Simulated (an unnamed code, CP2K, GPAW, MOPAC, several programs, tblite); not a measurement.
Many methods on one cell: Sr2ZnWO6 (Fm-3m)

Sr2ZnWO6 (started from an entry of an open crystallographic database), relaxed with r2SCAN in the unnamed code, was computed with several methods. Space group Fm-3m (No. 225), cubic; a = 7.944 Å in the conventional setting, 12.53 Å³ an atom. Sr has 12 O at 2.81 Å; Zn has 6 O at 2.06 Å; W has 6 O at 1.91 Å; O has 1 W at 1.91 Å and 1 Zn at 2.06 Å and 4 Sr at 2.81 Å. (Simulation; spin polarisation is off.)

```cif
data_structure
_symmetry_space_group_name_H-M 'Fm-3m'
_symmetry_Int_Tables_number 225
_cell_length_a 7.9440
_cell_length_b 7.9440
_cell_length_c 7.9440
_cell_angle_alpha 90.000
_cell_angle_beta 90.000
_cell_angle_gamma 90.000
_cell_volume 501.32
loop_
_atom_site_label
_atom_site_type_symbol
_atom_site_symmetry_multiplicity
_atom_site_Wyckoff_symbol
_atom_site_fract_x
_atom_site_fract_y
_atom_site_fract_z
_atom_site_occupancy
Sr1 Sr 8 c 0.25000 0.75000 0.75000 1
Zn1 Zn 4 b 0.50000 0.00000 0.00000 1
W1 W 4 a 0.00000 0.00000 0.00000 1
O1 O 24 e 0.24061 0.00000 0.00000 1
```

Gaps and times are for a single point on this cell; volume and bulk modulus come from each method's own relaxation or energy curve at fixed shape, which is too stiff where a cell has free coordinates or axes. Times are rough, from shared hosts (Intel Xeon 6975P-C), and each method has its own mesh and cell size. A dagger marks a closed or tiny gap in a crystal that DFT finds insulating: a failure of the method or a wrong SCF state. A double dagger marks a value from a curve with shape and coordinates held. PM6 (MOPAC), PM7 (MOPAC), GFN1-xTB (tblite), GFN2-xTB (tblite) treat a cluster of cells at its zone centre, which samples few k points: where these miss a band edge, the gap comes out too large for that reason alone. Gaps from k meshes are read at a limited set of points (mesh, symmetry points, PBE's band edges), so each method's own least gap may be somewhat smaller. xTB and the PM methods were fitted mostly to molecules, and can miss a solid's gap by electronvolts. Minimal bases can be far off for gaps. GLLB-SC's gap includes the derivative discontinuity. d marks a direct gap, i an indirect one (no mark: not told apart), a dash a value that wasn't computed or didn't pass its checks.

| method | kind | gap (eV) | own volume (Å³/atom) | bulk modulus (GPa) | atoms computed | processor time |
| --- | --- | --- | --- | --- | --- | --- |
| light PBE (260 eV and a coarse mesh) | light plane-wave | 3.07 i | – | – | 10 | 1.1 s |
| PM7 (MOPAC) | semi-empirical | 3.98 | – | – | 40 | – |
| PM6 (MOPAC) | semi-empirical | 3.73 | – | – | 40 | – |
| GFN1-xTB (tblite) | tight binding | 5.80 | – | – | cluster | – |
| GFN2-xTB (tblite) | tight binding | 0.00† | – | – | 40 | – |
| PBE | semilocal | 2.95 i | 12.93 | 167‡ | 10 | 4.1 s |
| r2SCAN | semilocal | 3.28 i | 12.53 | 187‡ | 10 | 9 s |
| PBE/SZV (CP2K) | small basis | 1.83 i | – | – | 10 | – |
| GLLB-SC (GPAW) | model potential | 4.99 | – | – | 10 | – |
| PBE/DZVP (CP2K) | small basis | 3.02 i | – | – | 10 | – |

Against r2SCAN (3.28 eV) and with closed or daggered gaps left aside, the nearest gap at the points sampled is that of light PBE (260 eV and a coarse mesh) (-0.21 eV) and the farthest that of GFN1-xTB (tblite) (+2.52 eV). r2SCAN is only a yardstick of convenience: semilocal gaps usually lie below measured ones, which GLLB-SC and hybrids aim to mend.

Spin-orbit coupling is left out, which matters wherever the heavy atoms make up the band edges.
